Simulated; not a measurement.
**SiGeHO (doublet): from a generated start to a stationary point**

Where does this start of SiGeHO (doublet) end when it is relaxed?

Computed with an electronic-structure code, Gaussian basis. Level: UKS PBE0/def2-TZVP.

## (1) The starting structure

4 atoms, charge 0, spin multiplicity 2.

Atoms are counted from 1 here; the program's logs count them from 0.

Bond lengths: Ge1–Si2 2.348 Å, Si2–O3 1.519 Å, Si2–H4 1.481 Å. Angles: Ge1–Si2–O3 113.8°, Ge1–Si2–H4 126.3°, O3–Si2–H4 119.9°.

Coordinates:

```xyz
4
GeHOSi
Ge   -0.9595   -0.3025   -0.0049
Si    1.1190    0.7900    0.0113
O     2.3076   -0.1555    0.0003
H     1.3393    2.2541    0.0303
```

The start was built by rule and, where that kept it together, relaxed with GFN2-xTB. Sticks and bond lists go by distance. No spin-orbit coupling is included. 

## (2) Relaxation

in.yaml reads:

```yaml
crystal:
  periodic: [false, false, false]
  atoms:
    - {symbol: Ge, position_ang: [-0.959486, -0.302461, -0.004864]}
    - {symbol: Si, position_ang: [1.118976, 0.789969, 0.011295]}
    - {symbol: O, position_ang: [2.307594, -0.155498, 0.000344]}
    - {symbol: H, position_ang: [1.339316, 2.254064, 0.030347]}
basis:
  gaussian: {orbitals: def2-TZVP}
magnetization: {spin_polarized: true, initial_magnetization: 1}
hamiltonian: {xc: pbe0}
relax: {f_tol: 0.004, max_steps: 80}
```

Run with:

```sh
$ dft run in.yaml --threads 1 --pin off --events-out ev --progress --plain --max-ram 2176MiB
```

What it wrote, cut to the lines that bear on the results:

```text
Functional definition: PBE0
  name "PBE0"
  cite "Adamo & Barone, J. Chem. Phys. 110, 6158 (1999) doi:10.1063/1.478522"
  cite "Perdew, Burke & Ernzerhof, Phys. Rev. Lett. 77, 3865 (1996) doi:10.1103/PhysRevLett.77.3865"
  parent pbe
[...]
864 factors; their error is unknown
[...]
mean field -66446.00734415 eV, -2441.8457311763 hartree, gradient 1.8e-5 eV, S^2 0.755841; 3 other end points of the search recorded, 0 dependent functions left out
[...]
reference -66446.00736890 eV, -2441.8457320858 hartree; 28, 27 occupied and 94, 95 virtual orbitals, 864 factors
relax step   1: F+E_penalty+E_count = -66446.00734415 eV  Δ(F+E_penalty+E_count) = +0.000e0 eV  max|allowed force component| = 7.144e-1 eV/Å  Δτ_max = 0.0000 Å  (92 SCF iters, accepted)
[...]
relax step   4: F+E_penalty+E_count = -66446.07592725 eV  Δ(F+E_penalty+E_count) = -2.721e-2 eV  max|allowed force component| = 8.760e-1 eV/Å  Δτ_max = 0.1972 Å  (50 SCF iters, accepted)
[...]
relax step   7: F+E_penalty+E_count = -66446.43743299 eV  Δ(F+E_penalty+E_count) = +3.857e-3 eV  max|allowed force component| = 1.814e0 eV/Å  Δτ_max = 0.1950 Å  (51 SCF iters, rejected (line search))
[...]
relax step  10: F+E_penalty+E_count = -66446.54115053 eV  Δ(F+E_penalty+E_count) = -1.974e-3 eV  max|allowed force component| = 1.487e-1 eV/Å  Δτ_max = 0.0208 Å  (46 SCF iters, accepted)
[...]
relax step  11: F+E_penalty+E_count = -66446.54146827 eV  Δ(F+E_penalty+E_count) = -3.177e-4 eV  max|allowed force component| = 1.950e-2 eV/Å  Δτ_max = 0.0036 Å  (43 SCF iters, accepted)
[...]
relax step  12: F+E_penalty+E_count = -66446.54148829 eV  Δ(F+E_penalty+E_count) = -2.002e-5 eV  max|allowed force component| = 1.746e-3 eV/Å  Δτ_max = 0.0011 Å  (33 SCF iters, accepted)
864 factors; their error is unknown
[...]
mean field -66446.54148829 eV, -2441.8653606112 hartree, gradient 6.0e-5 eV, S^2 0.756542; 5 other end points of the search recorded, 0 dependent functions left out
[...]
reference -66446.54151288 eV, -2441.8653615149 hartree; 28, 27 occupied and 94, 95 virtual orbitals, 864 factors
Total energy: -66446.54151288 eV, -2441.8653615149 hartree
Atom 0 at    -0.378035    -0.726610    -0.009729 Å, force     0.000091     0.000302     0.000004 eV/Å
Atom 1 at     0.825181     1.205958     0.016349 Å, force    -0.001171    -0.001465    -0.000020 eV/Å
Atom 2 at     1.561985    -0.242512    -0.001532 Å, force     0.000064    -0.000583    -0.000007 eV/Å
Atom 3 at     1.797270     2.349239     0.032034 Å, force     0.001016     0.001746     0.000023 eV/Å
Dipole moment:    -0.174091     0.261410     0.003185 e Å
```

Wall time 100 s (1 thread of Intel Xeon Platinum 8259CL at 2.50GHz, shared host); peak memory 0.33 GiB.

Along the way: (the energy doesn't fall at every step)

```tsv
step	energy from step 1 (eV)	largest force component (eV/Å)
1	0.0000	0.7144
2	-0.0308	0.2810
3	-0.0414	0.2019
4	-0.0686	0.8760
5	-0.2078	0.9749
6	-0.4339	0.7292
7	-0.4301	1.8144
8	-0.4795	1.2631
9	-0.5318	0.1268
10	-0.5338	0.1487
11	-0.5341	0.0195
12	-0.5341	0.0017
```

Close pairs (by a distance rule), those that changed most:

```tsv
bond	before (Å)	after (Å)	change (Å)
Ge1–O3	3.270	2.000	-1.271
Si2–O3	1.519	1.625	+0.106
Ge1–Si2	2.348	2.277	-0.071
Si2–H4	1.481	1.501	+0.020
```

Mulliken charges at the end point, from the report:

```tsv
atom	value (e)
Ge1	0.20
Si2	0.23
O3	-0.43
H4	0.01
```

At the end: Bond lengths: Ge1–Si2 2.277 Å, Ge1–O3 2.000 Å, Si2–O3 1.625 Å, Si2–H4 1.501 Å. Angles: Si2–Ge1–O3 44.1°, Ge1–Si2–O3 58.9°, Ge1–Si2–H4 171.5°, O3–Si2–H4 112.7°, Ge1–O3–Si2 77.1°.

## (3) Outcome

| quantity | value |
| --- | --- |
| steps | 12 |
| energy gained | 0.534 eV |
| shift from the start (rms) | 0.624 Å |
| total energy | -66446.5415 eV |
| dipole moment | 1.51 D |
| ⟨S²⟩ | 0.757 |

**Reading.** By distance, Ge1–O3 formed. Ge1–O3 went from 3.270 to 2.000 Å. No vibrations were run, so this is a stationary point, not a proven minimum, and this spin need not be the ground state's.
